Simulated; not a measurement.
**BaTiO3: response to strain**

BaTiO3 is deformed so: equal xy, yz and zx engineering shear strains of -2 %. What stress and forces result, by LAPW, PAW and all-electron datasets made for the crystal?

Computed with an electronic-structure code (DFT LDA, scalar-relativistic, unless a step's input says otherwise).

## 1. The starting structure

The structure is trigonal, space group R3m (No. 160). The conventional cell has a = 5.655 Å, b = 5.655 Å, c = 6.953 Å, α = 90.00°, β = 90.00°, γ = 120.00°. Around Ba (site symmetry 3m) lie 12 O at 2.79 to 2.88 Å. Ti (site symmetry 3m) is surrounded by 6 O at 1.88 to 2.14 Å. Around O (site symmetry m) lie 2 Ti at 1.88 to 2.14 Å.

Coordinates:

```cif
data_structure
_symmetry_space_group_name_H-M 'P 1'
_symmetry_Int_Tables_number 1
_cell_length_a 4.0041
_cell_length_b 4.0041
_cell_length_c 4.0041
_cell_angle_alpha 89.852
_cell_angle_beta 89.852
_cell_angle_gamma 89.852
_cell_volume 64.20
loop_
_atom_site_label
_atom_site_type_symbol
_atom_site_fract_x
_atom_site_fract_y
_atom_site_fract_z
_atom_site_occupancy
Ba1 Ba 0.00000 0.00000 0.00000 1
Ti1 Ti 0.51400 0.51400 0.51400 1
O1 O 0.49160 0.49160 0.98150 1
O2 O 0.49160 0.98150 0.49160 1
O3 O 0.98150 0.49160 0.49160 1
```

Atoms are numbered in the order of the input: Ba1, Ti2, O3, O4, O5.

## 2. The deformed structure

Space group R3m before, P1 after.

## 3. LAPW, all electrons

input.yaml

```yaml
crystal:
  lattice:
    - [2.7881652917, 1.5811009742, 2.2731293767]
    - [-2.8671710233, 1.6376543374, 2.3296827399]
    - [0.0094737834, -3.2882872599, 2.3503827074]
  atoms:
    - { symbol: Ba, position: [0.0, 0.0, 0.0] }
    - { symbol: Ti, position: [0.514, 0.514, 0.514] }
    - { symbol: O, position: [0.4916, 0.4916, 0.9815] }
    - { symbol: O, position: [0.4916, 0.9815, 0.4916] }
    - { symbol: O, position: [0.9815, 0.4916, 0.4916] }
kpoints:
  mp_grid: { grid: [9, 9, 9] }
  band_path:
    path:
      - [0.0, 0.0, 0.0]
      - [0.0, 0.0, -0.5]
      - [0.0, 0.5, 0.0]
      - [0.0, 0.0, 0.0]
      - [0.5, 0.0, 0.0]
      - [0.5, -0.5, 0.5]
      - [0.0, 0.0, 0.0]
      - [0.5, -0.5, 0.0]
      - [0.5, 0.0, 0.5]
    npoints: 5
scf:
  occupations: { method: fermi_dirac, width: 0.05 }
hamiltonian:
  xc: lda
  pseudopotentials: { kind: all_electron, lapw: { basis_error: 0.001 } }
output:
  forces: true
  stress: true
  eigenvalues: true
```

Launch:

```sh
> dft run input.yaml --threads 2 --pin off --max-ram 8192MiB --backend cpu --events-out ev --progress --plain --runs-dir out
```

Output:

```text
LAPW: plane waves up to 10.952 Å⁻¹, error target 1.0e-3 eV per atom; small_component_spin mean_spin; O in spheres of 0.858 Å, 8 of its electrons in bands, Dirac shells []; Ti in spheres of 0.983 Å, 20 of its electrons in bands, Dirac shells []; Ba in spheres of 1.084 Å, 28 of its electrons in bands, Dirac shells []
Engine: dft
Pseudopotentials: kind: all_electron
Pseudopotential: Ba, LAPW, valence charge 28, Koelling and Harmon's equation, gaussian nucleus
Pseudopotential: Ti, LAPW, valence charge 20, Koelling and Harmon's equation, gaussian nucleus
Pseudopotential: O, LAPW, valence charge 8, Koelling and Harmon's equation, gaussian nucleus
Functional definition: SPW92
  exchange = slater_x
  correlation = pw_c
Crystal: 5 atoms, lattice volume = 64.177 Å³
Basis set: ecut = 457.0248427854319 eV, 1389 PW (Γ), exchange–correlation at level 2
Bands: 44, of which v1, the nominal top of the filled ones, is band 36 counted from 1 (35 counted from 0)
Symmetry: 1 space group operations
Space group: P1 (ITA 1), of the structure as read, at distance tolerance 4.0e-5 Å
k-points: 365 of 729 (time reversal used)
Non-local potential: Ba, projectors of the file, none
Non-local potential: Ti, projectors of the file, none
Non-local potential: O, projectors of the file, none
Initial density: superposition of atomic densities (chi_scale 0.1, normalization cell, long waves kept (reshape's long-wave potential 0.00 eV rms))
Initial wavefunctions: plane waves of lowest kinetic energy (no species holds an atomic orbital)
Functional: x = slater, c = lda
iter 1 solved again at ethr=2.04e-2 eV; its pass at ethr=1.00e-1 eV (dr2=1.47e1 eV) is discarded
SCF iter   1: F=—  HF=-250510.111536 eV  |F-HF|=—  |Δ(HF+E_count)|=         —  Δρ=1.39e-1  dr2=1.47e1  ethr=2.04e-2  ⟨swp⟩=2.0  Hψ=105945  notcnv=0
preconditioner: auto → Resta (q_TF=auto, 2.781 Å⁻¹)  ε∞=3.3  [insulator: Δε(μ)=6.150 eV  Ē_g=18.733 eV  σ=0.050 eV  W_gap=1.00  n_scr=26 (ndim 8)  ℏωp=28.6 eV  f_vac=0.000  D(μ)=0.00/eV (n_scr^D=0)  ε∞_Penn≈3.3]
SCF iter   2: F=—  HF=-250506.353260 eV  |F-HF|=—  |Δ(HF+E_count)|=    3.76e0  Δρ=8.71e-2  dr2=6.42e0  ethr=2.03e-2  ⟨swp⟩=3.0  Hψ=54826  notcnv=0
SCF iter   3: F=—  HF=-250504.513832 eV  |F-HF|=—  |Δ(HF+E_count)|=    1.84e0  Δρ=4.40e-2  dr2=1.56e0  ethr=8.92e-3  ⟨swp⟩=3.0  Hψ=49459  notcnv=0
SCF iter   4: F=—  HF=-250504.135140 eV  |F-HF|=—  |Δ(HF+E_count)|=         —  Δρ=1.48e-2  dr2=1.70e-1  ethr=2.17e-3  ⟨swp⟩=3.0  Hψ=52852  notcnv=0
the basis was enlarged: its passes take 167.1 KiB over the memory plan, 2 of 2 planned eigensolver slots
SCF iter   5: F=—  HF=-250504.137301 eV  |F-HF|=—  |Δ(HF+E_count)|=   2.16e-3  Δρ=1.22e-2  dr2=1.39e-1  ethr=2.36e-4  ⟨swp⟩=3.0  Hψ=53440  notcnv=0
SCF iter   6: F=—  HF=-250504.100315 eV  |F-HF|=—  |Δ(HF+E_count)|=   3.70e-2  Δρ=4.34e-3  dr2=1.69e-2  ethr=1.93e-4  ⟨swp⟩=2.0  Hψ=49856  notcnv=0
iter 7 solved again at ethr=1.31e-6 eV; its pass at ethr=2.34e-5 eV (dr2=9.44e-4 eV) is discarded
SCF iter   7: F=—  HF=-250504.095044 eV  |F-HF|=—  |Δ(HF+E_count)|=   5.27e-3  Δρ=1.05e-3  dr2=9.44e-4  ethr=1.31e-6  ⟨swp⟩=2.0  Hψ=82717  notcnv=0
SCF iter   8: F=—  HF=-250504.094732 eV  |F-HF|=—  |Δ(HF+E_count)|=   3.11e-4  Δρ=1.82e-4  dr2=2.82e-5  ethr=1.31e-6  ⟨swp⟩=2.3  Hψ=49094  notcnv=0
SCF iter   9: F=—  HF=-250504.094731 eV  |F-HF|=—  |Δ(HF+E_count)|=   1.68e-6  Δρ=2.94e-5  dr2=5.22e-7  ethr=3.91e-8  ⟨swp⟩=2.0  Hψ=48912  notcnv=0
SCF iter  10: F=-250504.094731 eV  HF=-250504.094731 eV  |F-HF|=7.03e-8  |Δ(HF+E_count)|=   2.49e-8  Δρ=9.91e-6  dr2=7.00e-8  ethr=7.25e-10  ⟨swp⟩=2.3  Hψ=49036  notcnv=0
SCF 1 converged in 10 iterations: F = -250504.094731 eV  dr2 = 7.00e-8
NSCF: frozen V_eff on 41 k-points
SCF converged after 10 iterations
Free energy (F): -250504.094731 eV
Harris-Foulkes:  -250504.094731 eV  (|F-HF|=7.03e-8)
Internal energy: -250504.094731 eV  (E = F + TS)
E sigma→0 (E₀):  -250504.094731 eV
Fermi energy:    12.994905 eV
--- Per-component energies (eV) ---
  E_band       = -8667.485444
  E_kinetic    = 265120.134919
  E_xc         = -6982.644398
  E_electrostatic = -508641.585251  (all electrons and nuclei)
  E_smearing   = -0.000000  (= −TS)
  E_closure    = 0.000000  (closes the sum)
  E_atoms      = -250460.715583  (free atoms, spherical and without spin; not in F)
  Σ components = -250504.094731   (vs F -250504.094731, Δ=0.00e0)
  Basis errors (estimates in eV, not in F): energy 4.7e-4 per atom: plane waves 4.3e-4 (2.6e-4 summed), levels above the bands 9.4e-66, relativity 1.6e-8, radial functions 4.2e-5, core shells 2.8e-7; eigenvalues (radial functions only) 5.9e-6; not estimated: angular momenta, meshes, grids; target (lapw.basis_error) 1.0e-3; muffin-tin radii O 0.858 Å, Ti 0.983 Å, Ba 1.084 Å
--- Forces (eV/Å), atoms counted from 1 ---
  atom   1  Ba    -0.01362487    -0.00771086     0.11824993
  atom   2  Ti    -0.28061984    -0.18311250     0.06527719
  atom   3  O     -0.02679987     0.05380888    -0.11253225
  atom   4  O      0.05024078    -0.03809013    -0.11187831
  atom   5  O      0.27079526     0.17509951     0.04083198
  max |Σ_I F_I| component: 5.15e-5 eV/Å
--- Stress (GPa, compression-positive) ---
       -5.795882       2.128018       1.903314
        2.128018      -5.538948       2.035957
        1.903314       2.035957      -5.828735
  P = ⅓ Tr σ = -5.7212 GPa (-57.212 kbar)
--- Band table (eV; the first three rows and the last of 365) ---
  k-point 0: bands = ["-517.3785", "-488.1886", "-488.1029", "-488.1017", "-425.8001", "-425.7930", "-425.7816", "-221.5670", "-158.9527", "-158.9517", "-158.9505", "-68.0916", "-68.0904", "-68.0894", "-68.0883", "-68.0879", "-43.7697", "-20.3864", "-20.3533", "-20.3482", "-12.7541", "-4.6968", "-4.0135", "-3.9212", "2.0500", "2.0589", "2.1620", "9.5866", "9.5950", "9.6812", "10.4522", "10.5140", "10.7263", "11.3315", "11.4451", "11.5024", "14.1005", "14.1551", "14.2917", "16.2597", "16.4612", "16.7214", "17.0056", "19.0784"]
  k-point 1: bands = ["-517.3785", "-488.1886", "-488.1029", "-488.1017", "-425.8001", "-425.7930", "-425.7816", "-221.5670", "-158.9527", "-158.9517", "-158.9505", "-68.0916", "-68.0904", "-68.0894", "-68.0883", "-68.0879", "-43.7696", "-20.3863", "-20.3575", "-20.3492", "-12.7410", "-4.7125", "-4.0011", "-3.9179", "2.0717", "2.1136", "2.1804", "9.3964", "9.5440", "9.6504", "10.3247", "10.4008", "10.6476", "11.1054", "11.3903", "11.4717", "14.1582", "14.3181", "14.3783", "16.3716", "16.6690", "16.9408", "17.2291", "19.3654"]
  k-point 2: bands = ["-517.3785", "-488.1886", "-488.1029", "-488.1017", "-425.8001", "-425.7930", "-425.7816", "-221.5670", "-158.9527", "-158.9517", "-158.9505", "-68.0916", "-68.0904", "-68.0894", "-68.0883", "-68.0880", "-43.7694", "-20.3870", "-20.3704", "-20.3492", "-12.7075", "-4.7771", "-3.9821", "-3.8656", "2.1186", "2.2255", "2.2622", "8.9141", "9.4004", "9.5435", "10.0721", "10.1843", "10.4561", "10.7068", "11.2472", "11.2790", "14.2305", "14.6917", "14.7908", "16.3911", "17.2563", "17.5122", "17.8232", "20.1577"]
  k-point 364: bands = ["-517.3785", "-488.1886", "-488.1029", "-488.1017", "-425.8001", "-425.7930", "-425.7816", "-221.5670", "-158.9527", "-158.9517", "-158.9505", "-68.0916", "-68.0904", "-68.0894", "-68.0883", "-68.0880", "-43.7681", "-20.4516", "-20.3562", "-20.3510", "-12.6037", "-4.7301", "-3.8631", "-3.7916", "2.1334", "2.2872", "2.4265", "7.7347", "8.8425", "9.1594", "9.2242", "9.4295", "10.4445", "10.4837", "10.7745", "10.8674", "14.5576", "15.7175", "15.7842", "16.6789", "18.3668", "19.3010", "19.6976", "20.4442"]
```

It took 7.1 min on 2 threads of Intel Xeon Platinum 8375C at 2.90GHz (Ice Lake), shared host; peak memory 2.9 GiB.

Result: pressure -5.72 GPa; gap 2.26 eV, indirect from R2 to Γ; largest force 0.341 eV/Å.

## 4. Frozen-core PAW

Changes to input.yaml since step 3:

```diff
@@ -13,14 +13,2 @@
   mp_grid: { grid: [9, 9, 9] }
-  band_path:
-    path:
-      - [0.0, 0.0, 0.0]
-      - [0.0, 0.0, -0.5]
-      - [0.0, 0.5, 0.0]
-      - [0.0, 0.0, 0.0]
-      - [0.5, 0.0, 0.0]
-      - [0.5, -0.5, 0.5]
-      - [0.0, 0.0, 0.0]
-      - [0.5, -0.5, 0.0]
-      - [0.5, 0.0, 0.5]
-    npoints: 5
 scf:
@@ -29,3 +17,3 @@
   xc: lda
-  pseudopotentials: { kind: all_electron, lapw: { basis_error: 0.001 } }
+  pseudopotentials: { kind: paw }
 output:
@@ -34 +22,2 @@
   eigenvalues: true
+  efg: { contact_densities: true }
```

Launch:

```sh
> dft run input.yaml --threads 2 --pin off --max-ram 8192MiB --backend cpu --events-out ev --progress --plain --runs-dir out
```

Output, cut to the lines that bear on the results:

```text
Ba: output.efg is read without spin–orbit coupling, which moves field gradients at and beside such atoms by some per cent and up to a factor of two; PAW files take it under magnetization.noncollinear and magnetization.spin_orbit
[...]
Pseudopotentials: kind: paw
Pseudopotential: Ba, paw, valence charge 10, recommended cutoff 420 eV (normal)
Pseudopotential: Ti, paw, valence charge 12, recommended cutoff 420 eV (normal)
Pseudopotential: O, paw, valence charge 6, recommended cutoff 420 eV (normal)
[... 1 set-up line as earlier in the session ...]
[...]
Crystal: 5 atoms, lattice volume = 64.177 Å³
Basis set: ecut = 420 eV, 1259 PW (Γ)
Bands: 25, of which v1, the nominal top of the filled ones, is band 20 counted from 1 (19 counted from 0)
[... 2 set-up lines as earlier in the session ...]
k-points: 365 of 729 (time reversal used)
[...]
--- Stress (GPa, compression-positive) ---
       -5.940441       2.116770       1.887819
        2.116770      -5.666963       2.028528
        1.887816       2.028527      -5.946468
  P = ⅓ Tr σ = -5.8513 GPa (-58.513 kbar)
--- PAW observables at the nuclei: V_zz in 10²¹ V/m², potentials from the cell's mean, atoms counted from 1 ---
  atom   1  Ba V_zz =    -1.029001   η = 0.3719   by run symmetry: allowed
            electrostatic potential = -9628.170923 V   contact ρ = 2057490.062012 e/Å³
  atom   2  Ti V_zz =    -2.631351   η = 0.4284   by run symmetry: allowed
            electrostatic potential = -2530.221071 V   contact ρ = 56426.013879 e/Å³
  atom   3  O  V_zz =    +2.237572   η = 0.3844   by run symmetry: allowed
            electrostatic potential = -627.566725 V   contact ρ = 2125.261266 e/Å³
[...]
            electrostatic potential = -627.567170 V   contact ρ = 2125.257799 e/Å³
[...]
            electrostatic potential = -627.502542 V   contact ρ = 2125.333694 e/Å³
--- Band table (eV; the first three rows and the last of 365) ---
[... band rows left out ...]
[...]
```

Wall time 25 s (2 threads of Intel Xeon Platinum 8375C at 2.90GHz (Ice Lake), shared host); peak memory 0.88 GiB.

Read from it: pressure -5.85 GPa; gap on the k mesh 2.31 eV (an odd mesh misses the zone boundary); largest force 0.341 eV/Å; Vzz Ba1 -1.03 (η = 0.37), Ti2 -2.63 (η = 0.43), O3 2.24 (η = 0.38), O4 2.24 (η = 0.38) (10²¹ V/m²).

## 5. Datasets made for this crystal

Changes to input.yaml since step 4:

```diff
@@ -17,3 +17,3 @@
   xc: lda
-  pseudopotentials: { kind: paw }
+  pseudopotentials: { kind: all_electron, datasets: crystal }
 output:
```

Launch:

```sh
> dft run input.yaml --threads 2 --pin off --max-ram 8192MiB --backend cpu --events-out ev --progress --plain --runs-dir out
```

Output, cut to the lines that bear on the results:

```text
[...]
Ba: output.efg is read without spin–orbit coupling, which moves field gradients at and beside such atoms by some per cent and up to a factor of two; PAW files take it under magnetization.noncollinear and magnetization.spin_orbit
[...]
[... 1 set-up line as earlier in the session ...]
Pseudopotential: Ba, paw, valence charge 10, recommended cutoff 620 eV (normal), Koelling and Harmon's equation, gaussian nucleus
Pseudopotential: Ti, paw, valence charge 12, recommended cutoff 620 eV (normal), Koelling and Harmon's equation, gaussian nucleus
Pseudopotential: O, paw, valence charge 6, recommended cutoff 620 eV (normal), Koelling and Harmon's equation, gaussian nucleus
[... 1 set-up line as earlier in the session ...]
[...]
Crystal: 5 atoms, lattice volume = 64.177 Å³
Basis set: ecut = 620 eV, 2245 PW (Γ)
Bands: 25, of which v1, the nominal top of the filled ones, is band 20 counted from 1 (19 counted from 0)
[...]
--- Stress (GPa, compression-positive) ---
       -5.796350       2.128180       1.903538
        2.128180      -5.539530       2.035991
        1.903538       2.035991      -5.829303
  P = ⅓ Tr σ = -5.7217 GPa (-57.217 kbar)
--- PAW observables at the nuclei: V_zz in 10²¹ V/m², potentials from the cell's mean, atoms counted from 1 ---
  atom   1  Ba V_zz =    -1.043734   η = 0.3729   by run symmetry: allowed
            electrostatic potential = -9623.144474 V   contact ρ = 2057075.554119 e/Å³
  atom   2  Ti V_zz =    -2.634666   η = 0.4381   by run symmetry: allowed
            electrostatic potential = -2527.033815 V   contact ρ = 56472.510185 e/Å³
  atom   3  O  V_zz =    +2.142104   η = 0.3988   by run symmetry: allowed
            electrostatic potential = -625.542192 V   contact ρ = 2125.783855 e/Å³
[...]
            electrostatic potential = -625.543408 V   contact ρ = 2125.780802 e/Å³
[...]
            electrostatic potential = -625.471624 V   contact ρ = 2125.859335 e/Å³
--- Band table (eV; the first three rows and the last of 365) ---
[... band rows left out ...]
[...]
```

Run time: 3.8 min. Hardware: 2 threads of Intel Xeon Platinum 8375C at 2.90GHz (Ice Lake), shared host; peak memory 5.2 GiB.

Read from it: pressure -5.72 GPa; gap on the k mesh 2.31 eV (an odd mesh misses the zone boundary); largest force 0.341 eV/Å; Vzz Ba1 -1.04 (η = 0.37), Ti2 -2.63 (η = 0.44), O3 2.14 (η = 0.40), O4 2.14 (η = 0.39) (10²¹ V/m²).

## 6. Stress and forces compared

Stress (GPa, compression positive):

```
          method     xx     yy     zz    yz    xz    xy
            LAPW  -5.80  -5.54  -5.83  2.04  1.90  2.13
             PAW  -5.94  -5.67  -5.95  2.03  1.89  2.12
crystal datasets  -5.80  -5.54  -5.83  2.04  1.90  2.13
```

Forces (eV/Å):

| atom | LAPW x | LAPW y | LAPW z | PAW x | PAW y | PAW z | crystal datasets x | crystal datasets y | crystal datasets z |
| --- | --- | --- | --- | --- | --- | --- | --- | --- | --- |
| Ba1 | -0.014 | -0.008 | 0.118 | -0.014 | -0.008 | 0.118 | -0.014 | -0.008 | 0.118 |
| Ti2 | -0.281 | -0.183 | 0.065 | -0.276 | -0.180 | 0.090 | -0.281 | -0.183 | 0.065 |
| O3 | -0.027 | 0.054 | -0.113 | -0.027 | 0.065 | -0.120 | -0.027 | 0.054 | -0.112 |
| O4 | 0.050 | -0.038 | -0.112 | 0.060 | -0.044 | -0.119 | 0.050 | -0.038 | -0.112 |
| O5 | 0.271 | 0.175 | 0.041 | 0.256 | 0.167 | 0.030 | 0.271 | 0.175 | 0.041 |

```
          method  pressure (GPa)  gap on the k mesh (eV)  largest force (eV/Å)  Vzz Ba1 (10²¹ V/m²)  Vzz Ti2 (10²¹ V/m²)  Vzz O3 (10²¹ V/m²)  SCF cycles, all passes
            LAPW           -5.72                    2.31                 0.341                    –                    –                   –                      10
             PAW           -5.85                    2.31                 0.341                -1.03                -2.63                2.24                       6
crystal datasets           -5.72                    2.31                 0.341                -1.04                -2.63                2.14                      12
```

## 7. Summary of results

```
                                 quantity                                              value
                                 pressure  LAPW -5.72, PAW -5.85, crystal datasets -5.72 GPa
largest shear or deviatoric stress (LAPW)                                           2.13 GPa
```

What this shows: The largest part of the stress beyond the pressure is 2.13 GPa in size, in the xy component; the atoms are carried along and not relaxed. No run of the undeformed cell stands beside it, so the pressure holds what the given cell had before the change. PAW: stress within 0.14 GPa of LAPW, forces within 25 meV/Å. Crystal datasets: stress within 0.01 GPa of LAPW, forces within 1 meV/Å. Spin-orbit coupling is left out, though the cell holds Ba; in elements this heavy it can shift bands and gaps by tenths of an eV.

These are semilocal Kohn-Sham gaps, which aren't the measured quantity. Such gaps usually fall short of the measured ones.
